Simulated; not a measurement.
**LiBe: scans of the energy surface**

The task, for LiBe: look for other minima along a tetragonal path and see how energy and stress answer to the strain pattern (0, 0, 0, 0, 0, 1).

Method: DFT LDA, scalar-relativistic, plane waves, PAW.

## Step 1: The starting structure

Symmetry: Pm-3m, No. 221, cubic system. Conventional cell: a = 2.811 Å, b = 2.811 Å, c = 2.811 Å, α = 90.00°, β = 90.00°, γ = 90.00°. Around Li (site symmetry m-3m) lie 8 Be at 2.43 Å. Be (site symmetry m-3m) is surrounded by 8 Li at 2.43 Å.

As a file:

```xyz
2
Lattice="2.8112 0.0000 0.0000 0.0000 2.8112 0.0000 0.0000 0.0000 2.8112" Properties=species:S:1:pos:R:3 pbc="T T T"
Li    0.0000    0.0000    0.0000
Be    1.4056    1.4056    1.4056
```

It goes back to an entry of the Materials Project, which need not be the stable form.

The cell is taken as given, not relaxed at this level.

## Step 2: The undisturbed cell

File input.yaml:

```yaml
crystal:
  lattice:
    - [2.811153, 0.0, 0.0]
    - [0.0, 2.811153, 0.0]
    - [0.0, 0.0, 2.811153]
  atoms:
    - { symbol: Li, position: [0.0, 0.0, 0.0] }
    - { symbol: Be, position: [0.5, 0.5, 0.5] }
basis:
  ecutwfc: 420
kpoints:
  mp_grid: { grid: [18, 18, 18] }
hamiltonian:
  xc: lda
scf:
  occupations: { method: gaussian, width: 0.15 }
output:
  forces: true
  stress: true
  eigenvalues: true
```

Command:

```
$ dft run input.yaml --threads 1 --pin off --max-ram 1228MiB --backend cpu --events-out ev --progress --plain --runs-dir out
```

Standard output (excerpt; [...] marks lines left out):

```text
Warning: RAYON_NUM_THREADS=1 ignored (pool sized by the plan → 1); use --threads N
[...]
Pseudopotentials: kind: paw
Pseudopotential: Li, paw, valence charge 3, recommended cutoff 420 eV (normal), Li.paw
Pseudopotential: Be, paw, valence charge 2, recommended cutoff 420 eV (normal), Be.paw
Functional definition: SPW92
[...]
Crystal: 2 atoms, lattice volume = 22.215 Å³
Basis set: ecut = 420 eV, 461 PW (Γ)
Bands: 7, of which v1, the nominal top of the filled ones, is band 3 counted from 1 (2 counted from 0)
Symmetry: 48 space group operations
Space group: Pm-3m (ITA 221), of the structure as read, at distance tolerance 2.8e-5 Å
k-points: 220 of 5832
[...]
SCF iter   1: F=—  HF=-289.160786 eV  |F-HF|=—  |Δ(HF+E_count)|=         —  Δρ=4.50e-3  dr2=1.18e-3  ethr=1.77e-3  ⟨swp⟩=5.0  Hψ=12256  notcnv=0
[...]
SCF iter   6: F=-289.156356 eV  HF=-289.156356 eV  |F-HF|=0.00e0  |Δ(HF+E_count)|=  3.45e-11  Δρ=5.23e-8  dr2=4.34e-13  ethr=1.00e-12  ⟨swp⟩=1.8  Hψ=4755  notcnv=0
[...]
SCF converged after 6 iterations
Free energy (F): -289.156356 eV
[...]
E sigma→0 (E₀):  -289.152070 eV
Entropy (-TS):   -0.008572 eV (-4.286 meV/atom)
Fermi energy:    3.500867 eV
[...]
--- Forces (eV/Å), atoms counted from 1 ---
  atom   1  Li    -0.00000000    -0.00000000    -0.00000000
  atom   2  Be     0.00000000     0.00000000     0.00000000
[...]
--- Stress (GPa, compression-positive) ---
       -2.801158      -0.000000       0.000000
       -0.000000      -2.801158       0.000000
        0.000000       0.000000      -2.801158
  P = ⅓ Tr σ = -2.8012 GPa (-28.012 kbar)
--- Band table (eV; the first three rows and the last of 220) ---
  k-point 0: bands = ["-40.2498", "-2.8913", "9.5619", "9.5619", "9.5619", "14.3127", "14.3127"]
[...]
```

Run time: 3.4 s. Hardware: 1 thread of an x86-64 CPU, shared host; peak memory 0.36 GiB.

The reference gives a free energy of -289.1564 eV, pressure -2.80 GPa, largest force 0.000 eV/Å and gap on the mesh none (metal).

## Step 3: Setting up a tetragonal deformation path

At fixed volume and fractional coordinates, lengths along (0.000, 0.000, 1.000) are scaled against those across it; ρ is that ratio over its starting value.

## Step 4: Point ρ = 0.707

Edit input.yaml of step 2 so:

```diff
@@ -2,5 +2,5 @@
   lattice:
-    - [2.811153, 0.0, 0.0]
-    - [0.0, 2.811153, 0.0]
-    - [0.0, 0.0, 2.811153]
+    - [3.1555714049, 0.0, 0.0]
+    - [0.0, 3.1555714049, 0.0]
+    - [0.0, 0.0, 2.2309889833]
   atoms:
```

Command:

```
$ dft run input.yaml --threads 1 --pin off --max-ram 1228MiB --backend cpu --events-out ev --progress --plain --runs-dir out
```

Standard output (excerpt; [...] marks lines left out):

```text
Warning: RAYON_NUM_THREADS=1 ignored (pool sized by the plan → 1); use --threads N
[...]
[... 4 set-up lines as earlier in the session ...]
[...]
Crystal: 2 atoms, lattice volume = 22.215 Å³
Basis set: ecut = 420 eV, 431 PW (Γ)
Bands: 7, of which v1, the nominal top of the filled ones, is band 3 counted from 1 (2 counted from 0)
Symmetry: 16 space group operations
Space group: P4/mmm (ITA 123), of the structure as read, at distance tolerance 2.8e-5 Å
k-points: 550 of 5832
[...]
SCF iter   1: F=—  HF=-289.003809 eV  |F-HF|=—  |Δ(HF+E_count)|=         —  Δρ=4.87e-3  dr2=2.19e-3  ethr=1.77e-3  ⟨swp⟩=5.0  Hψ=30462  notcnv=0
[...]
SCF iter   6: F=-288.999271 eV  HF=-288.999271 eV  |F-HF|=1.44e-11  |Δ(HF+E_count)|=  6.13e-10  Δρ=5.82e-7  dr2=4.07e-11  ethr=4.86e-11  ⟨swp⟩=2.6  Hψ=12153  notcnv=0
the search or the solves at the SCF's close seem to have found levels that the self-consistency loop had missed (the run counts 1). By its estimate they hold under 1e-12 electrons; where the run keeps them, the occupations were computed again with them
[...]
SCF converged after 6 iterations
Free energy (F): -288.999271 eV
[...]
E sigma→0 (E₀):  -288.995501 eV
Entropy (-TS):   -0.007541 eV (-3.770 meV/atom)
Fermi energy:    3.808332 eV
[...]
--- Forces (eV/Å), atoms counted from 1 ---
  atom   1  Li    -0.00000000    -0.00000000     0.00000000
  atom   2  Be     0.00000000    -0.00000000     0.00000000
[...]
--- Stress (GPa, compression-positive) ---
       -3.555604       0.000000       0.000000
        0.000000      -3.555604       0.000000
        0.000000       0.000000       8.039112
  P = ⅓ Tr σ = 0.3093 GPa (3.093 kbar)
--- Band table (eV; the first three rows and the last of 550) ---
  k-point 0: bands = ["-40.8393", "-2.9080", "6.5347", "6.5347", "11.3786", "14.3511", "18.2782"]
[...]
```

Run time: 13 s. Hardware: 1 thread of an x86-64 CPU, shared host; peak memory 0.43 GiB.

## Step 5: At ρ = 1.414

Edit input.yaml of step 4 so:

```diff
@@ -2,5 +2,5 @@
   lattice:
-    - [3.1555714049, 0.0, 0.0]
-    - [0.0, 3.1555714049, 0.0]
-    - [0.0, 0.0, 2.2309889833]
+    - [2.5045786839, 0.0, 0.0]
+    - [0.0, 2.5045786839, 0.0]
+    - [0.0, 0.0, 3.541474259]
   atoms:
```

Command:

```
$ dft run input.yaml --threads 1 --pin off --max-ram 1228MiB --backend cpu --events-out ev --progress --plain --runs-dir out
```

Standard output (excerpt; [...] marks lines left out):

```text
Warning: RAYON_NUM_THREADS=1 ignored (pool sized by the plan → 1); use --threads N
[...]
[... 4 set-up lines as earlier in the session ...]
[...]
Crystal: 2 atoms, lattice volume = 22.215 Å³
Basis set: ecut = 420 eV, 451 PW (Γ)
Bands: 7, of which v1, the nominal top of the filled ones, is band 3 counted from 1 (2 counted from 0)
[... 2 set-up lines as earlier in the session ...]
k-points: 550 of 5832
[...]
SCF iter   1: F=—  HF=-289.191377 eV  |F-HF|=—  |Δ(HF+E_count)|=         —  Δρ=4.89e-3  dr2=2.96e-3  ethr=1.77e-3  ⟨swp⟩=5.0  Hψ=30415  notcnv=0
[...]
SCF iter   6: F=-289.186291 eV  HF=-289.186291 eV  |F-HF|=4.53e-11  |Δ(HF+E_count)|=   9.51e-9  Δρ=9.98e-7  dr2=1.27e-10  ethr=6.15e-10  ⟨swp⟩=2.7  Hψ=12305  notcnv=0
the search or the solves at the SCF's close seem to have found levels that the self-consistency loop had missed (the run counts 1). By its estimate they hold under 1e-12 electrons; where the run keeps them, the occupations were computed again with them
[...]
SCF converged after 6 iterations
Free energy (F): -289.186291 eV
[...]
E sigma→0 (E₀):  -289.182981 eV
Entropy (-TS):   -0.006621 eV (-3.310 meV/atom)
Fermi energy:    3.639695 eV
[...]
--- Forces (eV/Å), atoms counted from 1 ---
  atom   1  Li    -0.00000000     0.00000000     0.00000000
  atom   2  Be     0.00000000    -0.00000000     0.00000000
[...]
--- Stress (GPa, compression-positive) ---
       -3.415347       0.000000       0.000000
        0.000000      -3.415347       0.000000
        0.000000       0.000000      -0.199202
  P = ⅓ Tr σ = -2.3433 GPa (-23.433 kbar)
--- Band table (eV; the first three rows and the last of 550) ---
  k-point 0: bands = ["-40.3879", "-3.0132", "4.1613", "10.0023", "13.4079", "13.4079", "18.3355"]
[...]
```

It took 12 s on 1 thread of an x86-64 CPU, shared host; peak memory 0.43 GiB.

## Step 6: Point ρ = 0.850

Edit input.yaml of step 5 so:

```diff
@@ -2,5 +2,5 @@
   lattice:
-    - [2.5045786839, 0.0, 0.0]
-    - [0.0, 2.5045786839, 0.0]
-    - [0.0, 0.0, 3.541474259]
+    - [2.9676419937, 0.0, 0.0]
+    - [0.0, 2.9676419937, 0.0]
+    - [0.0, 0.0, 2.5224956947]
   atoms:
```

Command:

```
$ dft run input.yaml --threads 1 --pin off --max-ram 1228MiB --backend cpu --events-out ev --progress --plain --runs-dir out
```

Standard output (excerpt; [...] marks lines left out):

```text
Warning: RAYON_NUM_THREADS=1 ignored (pool sized by the plan → 1); use --threads N
[...]
[... 4 set-up lines as earlier in the session ...]
[...]
Crystal: 2 atoms, lattice volume = 22.215 Å³
Basis set: ecut = 420 eV, 421 PW (Γ)
Bands: 7, of which v1, the nominal top of the filled ones, is band 3 counted from 1 (2 counted from 0)
[... 2 set-up lines as earlier in the session ...]
k-points: 550 of 5832
[...]
SCF iter   1: F=—  HF=-289.135728 eV  |F-HF|=—  |Δ(HF+E_count)|=         —  Δρ=4.66e-3  dr2=1.46e-3  ethr=1.77e-3  ⟨swp⟩=5.0  Hψ=30517  notcnv=0
[...]
SCF iter   6: F=-289.131338 eV  HF=-289.131338 eV  |F-HF|=1.93e-12  |Δ(HF+E_count)|=  1.38e-10  Δρ=2.30e-7  dr2=5.91e-12  ethr=4.48e-12  ⟨swp⟩=1.7  Hψ=11705  notcnv=0
[...]
SCF converged after 6 iterations
Free energy (F): -289.131338 eV
[...]
E sigma→0 (E₀):  -289.127617 eV
Entropy (-TS):   -0.007441 eV (-3.721 meV/atom)
Fermi energy:    3.571532 eV
[...]
--- Forces (eV/Å), atoms counted from 1 ---
  atom   1  Li    -0.00000000    -0.00000000     0.00000000
  atom   2  Be     0.00000000    -0.00000000     0.00000000
[...]
--- Stress (GPa, compression-positive) ---
       -3.912288       0.000000       0.000000
        0.000000      -3.912288       0.000000
        0.000000       0.000000       0.694016
  P = ⅓ Tr σ = -2.3769 GPa (-23.769 kbar)
--- Band table (eV; the first three rows and the last of 550) ---
  k-point 0: bands = ["-40.3317", "-2.9067", "8.0376", "8.0376", "12.8121", "13.1595", "15.1277"]
[...]
```

Run time: 9.1 s. Hardware: 1 thread of an x86-64 CPU, shared host; peak memory 0.43 GiB.

## Step 7: All points together

Collected from the runs (energy zero: the undisturbed cell):

```
    ρ  ΔE (meV/atom)  pressure (GPa)  space group
0.707           78.5             0.3       P4/mmm
0.850           12.5            -2.4       P4/mmm
1.000            0.0            -2.8        Pm-3m
1.414          -15.0            -2.3       P4/mmm
```

## Step 8: The reference cell

The reference gives a free energy of -289.1634 eV, pressure -2.87 GPa, largest force 0.000 eV/Å and gap on the mesh none (metal). It was computed beforehand with the settings of the runs below.

## Step 9: Next: a strain scan

The cell is strained by ε times the Voigt pattern (0, 0, 0, 0, 0, 1) (xx, yy, zz, yz, xz, xy; engineering shear), with fractional coordinates fixed (clamped ions). The stress on the pattern is the sum of the stress components weighted by it, tension positive.

## Step 10: At ε = -0.1500

File input.yaml:

```yaml
crystal:
  lattice:
    - [2.811153, -0.210836475, 0.0]
    - [-0.210836475, 2.811153, 0.0]
    - [0.0, 0.0, 2.811153]
  atoms:
    - { symbol: Li, position: [0.0, 0.0, 0.0] }
    - { symbol: Be, position: [0.5, 0.5, 0.5] }
basis:
  ecutwfc: 420
kpoints:
  mp_grid: { grid: [16, 16, 16] }
hamiltonian:
  xc: lda
scf:
  occupations: { method: gaussian, width: 0.15 }
output:
  forces: true
  stress: true
  eigenvalues: true
```

Command:

```
$ dft run input.yaml --threads 1 --pin off --max-ram 1228MiB --backend cpu --events-out ev --progress --plain --runs-dir out
```

Standard output (excerpt; [...] marks lines left out):

```text
Warning: RAYON_NUM_THREADS=1 ignored (pool sized by the plan → 1); use --threads N
[...]
[... 4 set-up lines as earlier in the session ...]
[...]
Crystal: 2 atoms, lattice volume = 22.090 Å³
Basis set: ecut = 420 eV, 441 PW (Γ)
Bands: 7, of which v1, the nominal top of the filled ones, is band 3 counted from 1 (2 counted from 0)
Symmetry: 8 space group operations
Space group: Cmmm (ITA 65), of the structure as read, at distance tolerance 2.8e-5 Å
k-points: 657 of 4096
[...]
SCF iter   1: F=—  HF=-289.060455 eV  |F-HF|=—  |Δ(HF+E_count)|=         —  Δρ=4.55e-3  dr2=1.30e-3  ethr=1.77e-3  ⟨swp⟩=5.0  Hψ=36623  notcnv=0
[...]
SCF iter   6: F=-289.055988 eV  HF=-289.055988 eV  |F-HF|=2.27e-13  |Δ(HF+E_count)|=  3.49e-11  Δρ=7.93e-8  dr2=8.29e-13  ethr=1.00e-12  ⟨swp⟩=1.7  Hψ=14089  notcnv=0
[...]
SCF converged after 6 iterations
Free energy (F): -289.055988 eV
[...]
E sigma→0 (E₀):  -289.052901 eV
Entropy (-TS):   -0.006175 eV (-3.088 meV/atom)
Fermi energy:    3.592919 eV
[...]
--- Forces (eV/Å), atoms counted from 1 ---
  atom   1  Li    -0.00000000    -0.00000000     0.00000000
  atom   2  Be     0.00000000     0.00000000     0.00000000
[...]
--- Stress (GPa, compression-positive) ---
       -3.216332      10.153930       0.000000
       10.153930      -3.216332       0.000000
        0.000000       0.000000       0.227690
  P = ⅓ Tr σ = -2.0683 GPa (-20.683 kbar)
--- Band table (eV; the first three rows and the last of 657) ---
  k-point 0: bands = ["-40.2650", "-2.8577", "9.0673", "9.5176", "10.5175", "14.3623", "14.6798"]
[...]
```

It took 11 s on 1 thread of an x86-64 CPU, shared host; peak memory 0.45 GiB.

## Step 11: Point ε = 0.1125

Edit input.yaml of step 10 so:

```diff
@@ -2,4 +2,4 @@
   lattice:
-    - [2.811153, -0.210836475, 0.0]
-    - [-0.210836475, 2.811153, 0.0]
+    - [2.811153, 0.1581273563, 0.0]
+    - [0.1581273563, 2.811153, 0.0]
     - [0.0, 0.0, 2.811153]
```

Command:

```
$ dft run input.yaml --threads 1 --pin off --max-ram 1228MiB --backend cpu --events-out ev --progress --plain --runs-dir out
```

Standard output (excerpt; [...] marks lines left out):

```text
Warning: RAYON_NUM_THREADS=1 ignored (pool sized by the plan → 1); use --threads N
[...]
[... 4 set-up lines as earlier in the session ...]
[...]
Crystal: 2 atoms, lattice volume = 22.145 Å³
Basis set: ecut = 420 eV, 433 PW (Γ)
Bands: 7, of which v1, the nominal top of the filled ones, is band 3 counted from 1 (2 counted from 0)
[... 2 set-up lines as earlier in the session ...]
k-points: 657 of 4096
[...]
SCF iter   1: F=—  HF=-289.106023 eV  |F-HF|=—  |Δ(HF+E_count)|=         —  Δρ=4.57e-3  dr2=1.32e-3  ethr=1.77e-3  ⟨swp⟩=5.0  Hψ=36669  notcnv=0
[...]
SCF iter   6: F=-289.101567 eV  HF=-289.101567 eV  |F-HF|=2.84e-13  |Δ(HF+E_count)|=  3.61e-11  Δρ=7.61e-8  dr2=7.27e-13  ethr=1.00e-12  ⟨swp⟩=1.7  Hψ=13829  notcnv=0
the search or the solves at the SCF's close seem to have found levels that the self-consistency loop had missed (the run counts 1). By its estimate they hold under 1e-12 electrons; where the run keeps them, the occupations were computed again with them
[...]
SCF converged after 6 iterations
Free energy (F): -289.101567 eV
[...]
E sigma→0 (E₀):  -289.098420 eV
Entropy (-TS):   -0.006294 eV (-3.147 meV/atom)
Fermi energy:    3.552385 eV
[...]
--- Forces (eV/Å), atoms counted from 1 ---
  atom   1  Li     0.00000000    -0.00000000     0.00000000
  atom   2  Be     0.00000000     0.00000000     0.00000000
[...]
--- Stress (GPa, compression-positive) ---
       -3.098563      -7.802701       0.000000
       -7.802701      -3.098563       0.000000
        0.000000       0.000000      -1.027209
  P = ⅓ Tr σ = -2.4081 GPa (-24.081 kbar)
--- Band table (eV; the first three rows and the last of 657) ---
  k-point 0: bands = ["-40.2592", "-2.8723", "9.1452", "9.5372", "10.2385", "14.3405", "14.5185"]
[...]
```

Run time: 14 s. Hardware: 1 thread of an x86-64 CPU, shared host; peak memory 0.46 GiB.

## Step 12: ε = -0.0750

Edit input.yaml of step 11 so:

```diff
@@ -2,4 +2,4 @@
   lattice:
-    - [2.811153, 0.1581273563, 0.0]
-    - [0.1581273563, 2.811153, 0.0]
+    - [2.811153, -0.1054182375, 0.0]
+    - [-0.1054182375, 2.811153, 0.0]
     - [0.0, 0.0, 2.811153]
```

Command:

```
$ dft run input.yaml --threads 1 --pin off --max-ram 1228MiB --backend cpu --events-out ev --progress --plain --runs-dir out
```

Standard output (excerpt; [...] marks lines left out):

```text
Warning: RAYON_NUM_THREADS=1 ignored (pool sized by the plan → 1); use --threads N
[...]
[... 4 set-up lines as earlier in the session ...]
[...]
Crystal: 2 atoms, lattice volume = 22.184 Å³
Basis set: ecut = 420 eV, 441 PW (Γ)
Bands: 7, of which v1, the nominal top of the filled ones, is band 3 counted from 1 (2 counted from 0)
[... 2 set-up lines as earlier in the session ...]
k-points: 657 of 4096
[...]
SCF iter   1: F=—  HF=-289.139555 eV  |F-HF|=—  |Δ(HF+E_count)|=         —  Δρ=4.56e-3  dr2=1.29e-3  ethr=1.77e-3  ⟨swp⟩=5.0  Hψ=36666  notcnv=0
[...]
SCF iter   6: F=-289.135109 eV  HF=-289.135109 eV  |F-HF|=2.27e-13  |Δ(HF+E_count)|=  3.52e-11  Δρ=6.66e-8  dr2=5.32e-13  ethr=1.00e-12  ⟨swp⟩=1.7  Hψ=13690  notcnv=0
[...]
SCF converged after 6 iterations
Free energy (F): -289.135109 eV
[...]
E sigma→0 (E₀):  -289.132158 eV
Entropy (-TS):   -0.005902 eV (-2.951 meV/atom)
Fermi energy:    3.523758 eV
[...]
--- Forces (eV/Å), atoms counted from 1 ---
  atom   1  Li    -0.00000000    -0.00000000     0.00000000
  atom   2  Be     0.00000000     0.00000000     0.00000000
[...]
--- Stress (GPa, compression-positive) ---
       -2.971664       5.369200       0.000000
        5.369200      -2.971664       0.000000
        0.000000       0.000000      -2.047391
  P = ⅓ Tr σ = -2.6636 GPa (-26.636 kbar)
--- Band table (eV; the first three rows and the last of 657) ---
  k-point 0: bands = ["-40.2539", "-2.8829", "9.2539", "9.5509", "9.9853", "14.3250", "14.4039"]
[...]
```

Wall time 9.9 s (1 thread of an x86-64 CPU, shared host); peak memory 0.45 GiB.

## Step 13: Results of the scan

All points in order; energies are free energies above the reference cell:

```
      ε  ΔE (meV/atom)  stress on the pattern (GPa)  pressure (GPa)
-0.1500           53.7                       -10.15            -2.1
-0.0750           14.2                        -5.37            -2.7
 0.0000            0.0                         0.00            -2.9
 0.1125           30.9                         7.80            -2.4
```

## Step 14: Results

| quantity | value |
| --- | --- |
| highest point (tetragonal deformation path) | 78.5 meV/atom at ρ = 0.707 |
| slope of the stress at ε = 0, from the points at -0.0750, 0 and 0.1125 (strain scan) | 71 GPa |

Tetragonal deformation path: the energy drops below the reference, by 15.0 meV/atom at ρ = 1.414; the cell was taken as given and not relaxed at this level. No sampled point inside the path is a dip, apart from those named. Strain scan: from the stress slope, C66 is about 71 GPa with the ions clamped; letting the atoms relax could not make it stiffer. The step is wide, so higher orders mix in. The reference stands under -2.9 GPa, so this is no zero-stress constant. No sampled point lies below the undisturbed cell.
